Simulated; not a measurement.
**EuAl2Ga2: relaxing cell and atoms**

Aim: for EuAl2Ga2, one run (relaxing cell and atoms).

Computed with an electronic-structure code (DFT PBE, scalar-relativistic, plane waves, PAW, unless a step's input says otherwise).

**The experiment to reproduce.**

EuGa₂Al₂ (tetragonal, I4/mmm): measured structure and magnetism

Q: What are the cell dimensions?
A: Single-crystal X-ray diffraction at 90 K gives a = 4.3301 ± 0.0007 Å, c = 10.9253 ± 0.0017 Å and a conventional cell volume of 204.85 ± 0.07 Å³ [1]. The flux-grown crystal belongs to the series Eu(Ga₁₋ₓAlₓ)₄, with x = 0.50 from microprobe analysis [1]. Thermal expansion and zero-point motion make this cell slightly larger than a static one.

Q: Where do the Al and Ga atoms sit?
A: The structure is described as an ordered BaAl₄ type, with Al on 4d and Ga on 4e [1].

Q: At what temperature does magnetic order set in?
A: Specific heat gives 19.0 K [1], and a mean-field fit to the neutron peak intensity gives 19.5 ± 0.2 K [2]. Magnetisation gives somewhat lower values, 17.4 K with the field in the ab plane and 18.4 K with the field along c [1].

Q: What is the magnetic order in zero field?
A: Neutron diffraction on flux-grown crystals shows an incommensurate cycloid at 5 K, with moments in the ac plane, and a helix at 17 K, with moments in the bc plane [2]. Both propagate along a*, with q near (0.2, 0, 0) [2], so the period is about five cells.

Q: How large is the europium moment?
A: Magnetisation at 1.8 K saturates at 7 μB per Eu²⁺, as expected for J = 7/2 [1]. This is the field-aligned moment.

Sources

[1] "Charge density wave behavior and order-disorder in the antiferromagnetic metallic series Eu(Ga_1-xAl_x)_4" (2018, arXiv:1804.02076)
[2] "Incommensurate magnetic orders and topological Hall effect in the square-net centrosymmetric EuGa$_2$Al$_2$ system" (2021, arXiv:2110.11935)

The values used for the comparison:

From “Charge density wave behavior and order-disorder in the antiferromagnetic metallic series Eu(Ga1-xAlx)4”, 2018, arxiv:1804.02076, for a bulk crystal of EuAl2Ga2 at 90 K: lattice constant a 4.3301 ± 0.0007 Å; lattice constant c 10.9253 ± 0.0017 Å.

How close the calculation comes is told below.

## 1. The system as given

The structure is tetragonal, space group I4/mmm (No. 139). The conventional cell has a = 4.330 Å, b = 4.330 Å, c = 10.930 Å, α = 90.00°, β = 90.00°, γ = 90.00°. Eu (site symmetry 4/mmm) is surrounded by 8 Ga at 3.30 Å and 8 Al at 3.49 Å. Al (site symmetry -4m2) is surrounded by 4 Ga at 2.63 Å. Ga (site symmetry 4mm) is surrounded by 1 Ga at 2.47 Å and 4 Al at 2.63 Å.

Coordinates:

```xyz
5
Lattice="-2.1650 2.1650 5.4650 2.1650 -2.1650 5.4650 2.1650 2.1650 -5.4650" Properties=species:S:1:pos:R:3 pbc="T T T"
Eu    0.0000    0.0000    0.0000
Al    0.0000    2.1650    2.7325
Al    2.1650    0.0000    2.7325
Ga    0.0000    0.0000    4.2299
Ga    0.0000    0.0000    6.7001
```

## 2. Relaxing cell and atoms: EuAl2Ga2, moments +

File input.yaml:

```yaml
crystal:
  lattice:
    - [-2.165, 2.165, 5.465]
    - [2.165, -2.165, 5.465]
    - [2.165, 2.165, -5.465]
  atoms:
    - { symbol: Eu, position: [0.0, 0.0, 0.0], spin: 7.0 }
    - { symbol: Al, position: [0.75, 0.25, 0.5] }
    - { symbol: Al, position: [0.25, 0.75, 0.5] }
    - { symbol: Ga, position: [0.387, 0.387, 0.0] }
    - { symbol: Ga, position: [0.613, 0.613, 0.0] }
magnetization:
  spin_polarized: true
scf:
  occupations: { method: gaussian, width: 0.05 }
output:
  forces: true
  stress: true
  eigenvalues: true
  populations: true
  write_density: true
  write_potential: true
  elf: true
  volumetric_format: npy
kpoints:
  mp_grid: { grid: [14, 14, 14] }
hamiltonian:
  xc: pbe
relax:
  f_tol: 0.005
  max_steps: 60
  cell: { stress_tol: 0.03 }
```

Launch:

```
$ dft run input.yaml --threads 4 --pin off --max-ram 8192MiB --backend cpu --events-out ev --progress --plain --runs-dir out
```

The program printed:

```text
Warning: RAYON_NUM_THREADS=4 ignored (pool sized by the plan → 4); use --threads N
Eu: projections on atomic orbitals take those of the free atom [Kr 4d10] 4f7 5s2 5p6 5d0 6s2, of charge +0.00 (hamiltonian.pseudopotentials.projection_atoms); the dataset's partial waves leave at most 1.0e-3 of an orbital's norm unspanned inside its sphere
Engine: dft, aarch64-unknown-linux-gnu
Pseudopotentials: kind: paw
Pseudopotential: Eu, paw, valence charge 17, recommended cutoff 420 eV (normal), Eu.paw
Pseudopotential: Al, paw, valence charge 3, recommended cutoff 420 eV (normal), Al.paw
Pseudopotential: Ga, paw, valence charge 13, recommended cutoff 420 eV (normal), Ga.paw
Functional definition: PBE
  parameter kappa = 0.804
  parameter beta = 0.06672455060314922
  exchange = pbe_x(kappa = kappa, mu = beta*pi^2/3)
  correlation = pbe_c(beta = beta)
Crystal: 5 atoms, lattice volume = 102.463 Å³
Basis set: ecut = 420 eV, 2003 PW (Γ), exchange–correlation on 90×90×90 points (8 copies of the dense FFT grid, shifted against one another)
Bands: 34, of which v1, the nominal top of the filled ones, is band 25 counted from 1 (24 counted from 0)
Symmetry: 16 space group operations
Space group: I4/mmm (ITA 139), of the structure as read, at distance tolerance 4.7e-5 Å
Magnetic group: BNS 139.531 (UNI 1191), of the structure as read, at distance tolerance 4.7e-5 Å
k-points: 244 of 2744
Non-local potential: Eu, projectors of the file, l = 0: 3, l = 1: 2, l = 2: 2, l = 3: 3
Non-local potential: Al, projectors of the file, l = 0: 2, l = 1: 2, l = 2: 1
Non-local potential: Ga, projectors of the file, l = 0: 2, l = 1: 2, l = 2: 3, l = 3: 1
PAW form: soft (Blöchl's): semilocal exchange-correlation on the pseudo side does not see the compensation charge
PAW one-centre angular grid: Eu, 590 points (default); XC on 64 Gauss nodes
PAW one-centre angular grid: Al, 110 points (default); XC on 64 Gauss nodes
PAW one-centre angular grid: Ga, 590 points (default); XC on 64 Gauss nodes
Initial density: superposition of atomic densities (chi_scale 0.1, normalization cell)
Starting moments: Σ|m| = 7 μB on 1 of 5 sites
Initial wavefunctions: pseudopotential atomic-orbital guess
Functional: x = pbe(κ = 0.804, μ = 0.2195149727645171), c = pbe(β = 0.06672455060314922)
iter 1 solved again at ethr=1.36e-3 eV; its pass at ethr=3.10e-3 eV (dr2=6.67e-1 eV) is discarded
SCF iter   1: F=—  HF=-17409.001282 eV  |F-HF|=—  |Δ(HF+E_count)|=         —  Δρ=2.56e-2 (↑2.56e-2 ↓1.82e-2)  dr2=6.68e-1  dr2_m=2.81e-1  M=6.813 μB ∫|m|=6.934 μB  β_m=0.30  ethr=1.36e-3  ⟨swp⟩=1.0  Hψ=95741  notcnv=0
Mixer restart at iter 1: flushing history
preconditioner: auto → Kerker (q_TF=auto, 2.413 Å⁻¹)  [metal: Δε(μ)=0.005 eV  Ē_g=12.928 eV  σ=0.050 eV  W_gap=0.06  n_scr=32 (ndim 8)  ℏωp=25.1 eV  f_vac=0.000  D(μ)=2.96/eV (n_scr^D=22)]
spin=Collinear: Kerker preconditioning applied to the charge; magnetization (m = ρ↑ − ρ↓) channel mixes plain (no charge-response kernel on spin).
SCF iter   2: F=—  HF=-17409.154391 eV  |F-HF|=—  |Δ(HF+E_count)|=   1.53e-1  Δρ=1.78e-2 (↑1.78e-2 ↓1.34e-2)  dr2=3.69e-1  dr2_m=1.33e-1  M=6.817 μB ∫|m|=6.949 μB  β_m=0.55  ethr=1.36e-3  ⟨swp⟩=2.8  Hψ=26939  notcnv=0
SCF iter   3: F=—  HF=-17409.447750 eV  |F-HF|=—  |Δ(HF+E_count)|=   2.93e-1  Δρ=1.04e-2 (↑1.04e-2 ↓4.37e-3)  dr2=1.19e-1  dr2_m=2.91e-2  M=6.870 μB ∫|m|=7.035 μB  β_m=0.61  ethr=7.54e-4  ⟨swp⟩=2.7  Hψ=29785  notcnv=0  defer=314
SCF iter   4: F=—  HF=-17409.602371 eV  |F-HF|=—  |Δ(HF+E_count)|=   1.55e-1  Δρ=4.53e-3 (↑4.53e-3 ↓1.72e-3)  dr2=4.34e-2  dr2_m=3.23e-3  M=6.913 μB ∫|m|=7.096 μB  β_m=0.80  ethr=2.43e-4  ⟨swp⟩=3.4  Hψ=37139  notcnv=0  defer=379
SCF iter   5: F=—  HF=-17409.657010 eV  |F-HF|=—  |Δ(HF+E_count)|=   5.46e-2  Δρ=1.19e-3 (↑1.19e-3 ↓7.86e-4)  dr2=5.40e-3  dr2_m=2.58e-4  M=6.955 μB ∫|m|=7.141 μB  β_m=0.90  ethr=8.85e-5  ⟨swp⟩=3.7  Hψ=40751  notcnv=0  defer=570
SCF iter   6: F=—  HF=-17409.657088 eV  |F-HF|=—  |Δ(HF+E_count)|=   7.80e-5  Δρ=3.59e-4 (↑3.59e-4 ↓2.64e-4)  dr2=2.69e-4  dr2_m=1.13e-5  M=6.953 μB ∫|m|=7.138 μB  β_m=0.95  ethr=1.10e-5  ⟨swp⟩=2.3  Hψ=32208  notcnv=0  defer=930
SCF iter   7: F=—  HF=-17409.657131 eV  |F-HF|=—  |Δ(HF+E_count)|=   4.29e-5  Δρ=3.51e-4 (↑3.51e-4 ↓1.48e-4)  dr2=1.71e-4  dr2_m=2.56e-5  M=6.952 μB ∫|m|=7.137 μB  β_m=0.95  ethr=5.49e-7  ⟨swp⟩=2.0  Hψ=31481  notcnv=0  defer=998
SCF iter   8: F=—  HF=-17409.657109 eV  |F-HF|=—  |Δ(HF+E_count)|=   2.22e-5  Δρ=9.96e-5 (↑9.96e-5 ↓4.18e-5)  dr2=1.39e-5  dr2_m=1.87e-6  M=6.952 μB ∫|m|=7.137 μB  β_m=0.89  ethr=3.49e-7  ⟨swp⟩=2.0  Hψ=31041  notcnv=0  defer=947
SCF iter   9: F=—  HF=-17409.657414 eV  |F-HF|=—  |Δ(HF+E_count)|=   3.05e-4  Δρ=4.34e-5 (↑4.34e-5 ↓1.40e-5)  dr2=2.76e-6  dr2_m=4.24e-7  M=6.953 μB ∫|m|=7.138 μB  β_m=0.94  ethr=2.84e-8  ⟨swp⟩=2.0  Hψ=27166  notcnv=0  defer=950
SCF iter  10: F=—  HF=-17409.657415 eV  |F-HF|=—  |Δ(HF+E_count)|=   1.40e-6  Δρ=7.50e-6 (↑7.50e-6 ↓3.69e-6)  dr2=1.35e-7  dr2_m=1.22e-8  M=6.953 μB ∫|m|=7.138 μB  β_m=0.97  ethr=5.63e-9  ⟨swp⟩=2.0  Hψ=28565  notcnv=0  defer=970
SCF iter  11: F=—  HF=-17409.657415 eV  |F-HF|=—  |Δ(HF+E_count)|=   2.94e-8  Δρ=9.38e-7 (↑8.44e-7 ↓9.38e-7)  dr2=2.81e-9  dr2_m=1.37e-10  M=6.953 μB ∫|m|=7.138 μB  β_m=0.99  ethr=2.75e-10  ⟨swp⟩=2.0  Hψ=28345  notcnv=0  defer=970
SCF iter  12: F=-17409.657415 eV  HF=-17409.657415 eV  |F-HF|=1.24e-8  |Δ(HF+E_count)|=   4.11e-9  Δρ=3.28e-6 (↑3.28e-6 ↓2.45e-7)  dr2=1.19e-8  dr2_m=2.52e-9  M=6.953 μB ∫|m|=7.138 μB  ethr=5.73e-12  ⟨swp⟩=11.7  Hψ=115490  notcnv=0
SCF 1 converged in 12 iterations: F = -17409.657415 eV  dr2 = 1.19e-8
relax step   1: F+E_penalty+E_count = -17409.65741500 eV  Δ(F+E_penalty+E_count) = +0.000e0 eV  max|allowed force component| = 2.143e-1 eV/Å  Δτ_max = 0.0000 Å  P = -0.440 GPa  Ω = 102.463 Å³  (12 SCF iters, dr2 threshold 1.00e-7 eV, accepted)
[... 17 lines left out ...]
relax step   2: F+E_penalty+E_count = -17409.66388526 eV  Δ(F+E_penalty+E_count) = -6.470e-3 eV  max|allowed force component| = 5.582e-2 eV/Å  Δτ_max = 0.0058 Å  P = +0.089 GPa  Ω = 101.538 Å³  energy of the carried Pulay correction = +3.515e-4 eV  (8 SCF iters, dr2 threshold 5.00e-7 eV, accepted)
[... 12 lines left out ...]
relax step   3: F+E_penalty+E_count = -17409.66421775 eV  Δ(F+E_penalty+E_count) = -3.325e-4 eV  max|allowed force component| = 2.148e-3 eV/Å  Δτ_max = 0.0035 Å  P = +0.007 GPa  Ω = 101.694 Å³  energy of the carried Pulay correction = +2.920e-4 eV  (6 SCF iters, dr2 threshold 2.06e-7 eV, accepted)
[... 13 lines left out ...]
relax step   4: F+E_penalty+E_count = -17409.66394486 eV  Δ(F+E_penalty+E_count) = +2.729e-4 eV  max|allowed force component| = 2.118e-3 eV/Å  Δτ_max = 0.0000 Å  P = +0.005 GPa  Ω = 101.694 Å³  stress off target by 2.61e-2 GPa  SCF on the basis re-selected at this cell (its energy is not comparable with the rows above)  (8 SCF iters)
basis re-selected at this cell: Δ(F+E_penalty+E_count) = +2.729e-4 eV, ΔP = -0.001 GPa vs the last step (what re-selecting the basis moved, of the pressure what is left beyond the Pulay correction that the steps carried, after the strain that the cell walked since its last selection, with what the two solves' SCF thresholds leave and, on support functions, any second-order correction that the steps lacked; it is no measure of the basis error at this ecutwfc). This SCF's stress stands 2.61e-2 GPa from its target on what of the cell is left free (relax.cell.stress_tol is 3.00e-2 GPa) and its largest allowed force component is 2.12e-3 eV/Å (relax.f_tol is 5.00e-3 eV/Å): within both
SCF converged after 8 iterations
Magnetization: 6.9552 μB (27.9776 up, 21.0224 down)
Absolute magnetization: 7.1358 μB (∫|ρ↑−ρ↓|, with the PAW one-centre terms)
Spin contamination: 0.0658 ħ² per cell (⟨S²⟩ above its minimum at these occupations)
Per-site moments (μB) at R_I (Å): [(6.774539276315394, 1.3564673794331714), (-0.013483364650509618, 1.0808339325475027), (-0.013483364650509828, 1.0808339325475027), (-0.009401763672683937, 1.033114474225626), (-0.009401763672683357, 1.033114474225626)]
Free energy (F): -17409.663945 eV
Harris-Foulkes:  -17409.663945 eV  (|F-HF|=3.64e-12)
Internal energy: -17409.661767 eV  (E = F + TS)
E sigma→0 (E₀):  -17409.662856 eV
Entropy (-TS):   -0.002178 eV (-0.436 meV/atom)
Fermi energy:    10.184831 eV
--- Per-component energies (eV) ---
  E_band       = -57.106305
  E_kinetic    = 632.225597
  E_local      = -6252.724001  (includes V_loc(G=0)·N_el)
  E_nonlocal   = 1331.640960
  E_hartree    = 2825.031406
  E_xc         = -398.283812
  E_vxc        = -381.199503  (∫ρ·V_xc dr)
  E_paw        = -11291.133271  (= ΣΔE_a)
  E_vpaw       = -1037.112050  (= ΣTr[D̂ρ^β])
  E_aug_tail   = -0.000210  (compensation charges beyond the density's cutoff)
  E_ewald      = -4256.418435
  E_smearing   = -0.002178  (= −TS)
  E_closure    = 0.000000  (closes the sum)
  Σ components = -17409.663945   (vs F -17409.663945, Δ=0.00e0)
--- Forces (eV/Å), atoms counted from 1 ---
  atom   1  Eu     0.00000000     0.00000000    -0.00000000
  atom   2  Al     0.00000000    -0.00000000     0.00000000
  atom   3  Al    -0.00000000    -0.00000000    -0.00000000
  atom   4  Ga     0.00000000    -0.00000000     0.00211842
  atom   5  Ga    -0.00000000    -0.00000000    -0.00211842
  max |Σ_I F_I| component: 2.95e-17 eV/Å
--- Stress (GPa, compression-positive) ---
       -0.005015       0.000000      -0.000000
        0.000000      -0.005015       0.000000
       -0.000000       0.000000       0.026149
  P = ⅓ Tr σ = 0.0054 GPa (0.054 kbar)
--- Band table (eV; the first three rows and the last of 488) ---
  k-point 0 ↑: bands = ["-31.2247", "-10.0369", "-9.9468", "-9.9468", "-4.9169", "-4.7999", "-4.7999", "-4.7312", "-4.7100", "-4.7050", "-4.6701", "-4.6516", "-4.6516", "-4.5581", "-0.1886", "4.3853", "5.0086", "7.7566", "7.7566", "9.0302", "9.4957", "9.4957", "9.6038", "9.7099", "9.7099", "9.7276", "9.7441", "10.1067", "10.6452", "10.7468", "10.7468", "13.0352", "13.0399", "14.2524"]
[... 3 lines left out ...]
--- Relaxed structure (3 steps of the walk, 3 accepted, 1 SCFs on fresh bases) ---
  F+E_penalty+E_count = -17409.66394486 eV   max|allowed force component| = 2.118e-3 eV/Å   (the final SCF, on the basis selected at the relaxed cell)
  cell:  # Å, volume = 101.6940 Å³
    - [-2.150053193270378, 2.150053193270378, 5.499674361050377]
    - [2.150053193270378, -2.150053193270378, 5.499674361050377]
    - [2.150053193270378, 2.150053193270378, -5.499674361050377]
  atoms:
    - { symbol: Eu, position: [-4.7613636120131976e-20, -4.761363612013195e-20, 2.418532118384664e-35] }
    - { symbol: Al, position: [0.75, 0.25, 0.49999999999999994] }
    - { symbol: Al, position: [0.25, 0.75, 0.49999999999999994] }
    - { symbol: Ga, position: [0.3861514440175721, 0.3861514440175721, 2.734789565901442e-35] }
    - { symbol: Ga, position: [0.6138485559824279, 0.6138485559824279, 4.2653118333861946e-36] }
--- Löwdin populations: 5 sites ---
  site symbol       q [e]    m [muB]
     0     Eu     16.8194     7.0211
     1     Al      2.7021    -0.0158
     2     Al      2.7021    -0.0158
     3     Ga     13.3394    -0.0209
     4     Ga     13.3394    -0.0209
  spilling = 0.001991 (of n_electrons = 49.000000)
```

It took 4.1 min on 4 threads of Arm Neoverse N1, shared host; peak memory 1.4 GiB.

Step by step:

| step | E - E(step 1) (eV/cell) | largest force component (eV/Å) | pressure (GPa) | volume (Å³) |
| --- | --- | --- | --- | --- |
| 1 | 0.0000 | 0.2143 | -0.44 | 102.46 |
| 2 | -0.0065 | 0.0558 | 0.09 | 101.54 |
| 3 | -0.0068 | 0.0021 | 0.01 | 101.69 |
| 4 | -0.0065 | 0.0021 | 0.01 | 101.69 |

Step 1 is the start. Step 4 repeats the geometry before it on a plane-wave basis chosen anew for that cell, so its energy need not be comparable with the rows above.

Lengths and angles in the start's conventional setting:

|  | before | after | change |
| --- | --- | --- | --- |
| a (Å) | 4.330 | 4.300 | -0.7 % |
| b (Å) | 4.330 | 4.300 | -0.7 % |
| c (Å) | 10.930 | 10.999 | +0.6 % |
| volume (Å³/atom) | 20.49 | 20.34 | -0.8 % |
| shortest distance (Å) | 2.470 | 2.505 | +1.4 % |
| space group (0.01 Å) | I4/mmm | I4/mmm | same |

Forces and stress were held to the start's 16 operations: a distortion of lower symmetry was not tested.

Site by site:

| atom | moment in the atom's sphere (μB) | Löwdin electrons |
| --- | --- | --- |
| Eu1 | 6.77 | 16.82 |
| Al2 | -0.01 | 2.70 |
| Al3 | -0.01 | 2.70 |
| Ga4 | -0.01 | 13.34 |
| Ga5 | -0.01 | 13.34 |

The maps below are laid out on this run's own conventional cell (a, b, c = 4.300, 4.300, 10.999 Å).

Density in a lattice plane of the grid's cell (edges 4.30 and 11.00 Å, at 0.000 of the third edge), which holds Eu and Al and Ga.

Ten even steps from '0' (0.05 e/Å³) to '9' (37.01 e/Å³):
```
1000000000
0000000000
0000000000
0000000000
0000000000
0000000000
3000000000
9100000001
0000000000
0000000000
0000000000
9100000001
3000000000
0000000000
0000000000
0000000000
0000000000
0000000000
1000000000
4200000002
```
Columns run along the first of these edges and rows up along the second, over one cell in 10 and 20 even steps from the bottom left corner. Atoms in the plane (fractional): Eu at (0.00, 0.00), Al at (0.50, 0.75), Al at (0.50, 0.25), Ga at (0.00, 0.39), Ga at (0.00, 0.61).

ELF in the same plane.

Ten even steps from '0' (0.00) to '9' (0.78):
```
9961121169
5411454114
0125787521
2245313542
3465020564
3479515974
0148989841
3036656630
2345323543
6764212467
2345323543
3036656630
0148989841
3479515974
3465020564
2245313542
0125787521
5411454114
9961121169
0792010297
```
Columns run along the first of these edges and rows up along the second, over one cell in 10 and 20 even steps from the bottom left corner. Atoms in the plane (fractional): Eu at (0.00, 0.00), Al at (0.50, 0.75), Al at (0.50, 0.25), Ga at (0.00, 0.39), Ga at (0.00, 0.61).

Both are smooth fields of the valence electrons: close to the nuclei they are not physical.

Spin density (up less down) in a lattice plane of the grid's cell (edges 4.30 and 11.00 Å, at 0.000 of the third edge), which holds Eu and Al and Ga.

Ten even steps from ' ' (-0.01 e/Å³) to '@' (17.44 e/Å³):
```
..                  
                    
                    
                    
                    
                    
                    
                    
                    
                    
                    
                    
                    
                    
                    
                    
                    
                    
..                  
@@--              --
```
Columns run along the first of these edges and rows up along the second, over one cell in 10 and 20 even steps from the bottom left corner. Atoms in the plane (fractional): Eu at (0.00, 0.00), Al at (0.50, 0.75), Al at (0.50, 0.25), Ga at (0.00, 0.39), Ga at (0.00, 0.61).

Outside the cores ELF peaks at 0.77 on the Al–Ga line, 1.1 Å from Al; 0.57 between the atoms, 1.4 Å from Ga.

## 3. Results

```
step  volume (Å³/atom)  pressure (GPa)  energy (eV)  gap on the mesh (eV)  moment (μB/cell)  largest site moment (μB)     time
   2             20.34             0.0   -17409.663                  0.00              6.96                      6.77  4.1 min
```

```
                           quantity                                                                       value
relaxed cell, step 2 (conventional)  a = 4.300 Å, b = 4.300 Å, c = 10.999 Å, α = 90.00°, β = 90.00°, γ = 90.00°
```

In words: Measured lattice constant a of EuAl2Ga2: 4.3301 Å (90 K; “Charge density wave behavior and order-disorder in the antiferromagnetic metallic series Eu(Ga1-xAlx)4”, 2018, arxiv:1804.02076). This calculation gives 4.300 Å (-0.7 %). A measured lattice constant c of EuAl2Ga2 is 10.9253 Å (90 K; “Charge density wave behavior and order-disorder in the antiferromagnetic metallic series Eu(Ga1-xAlx)4”, 2018, arxiv:1804.02076); the calculated 10.999 Å misses it by +0.7 %. That is the cell relaxed with PBE, without thermal expansion or zero-point motion. The magnetic state reached may not be the lowest one. Spin-orbit coupling is left out for Eu.
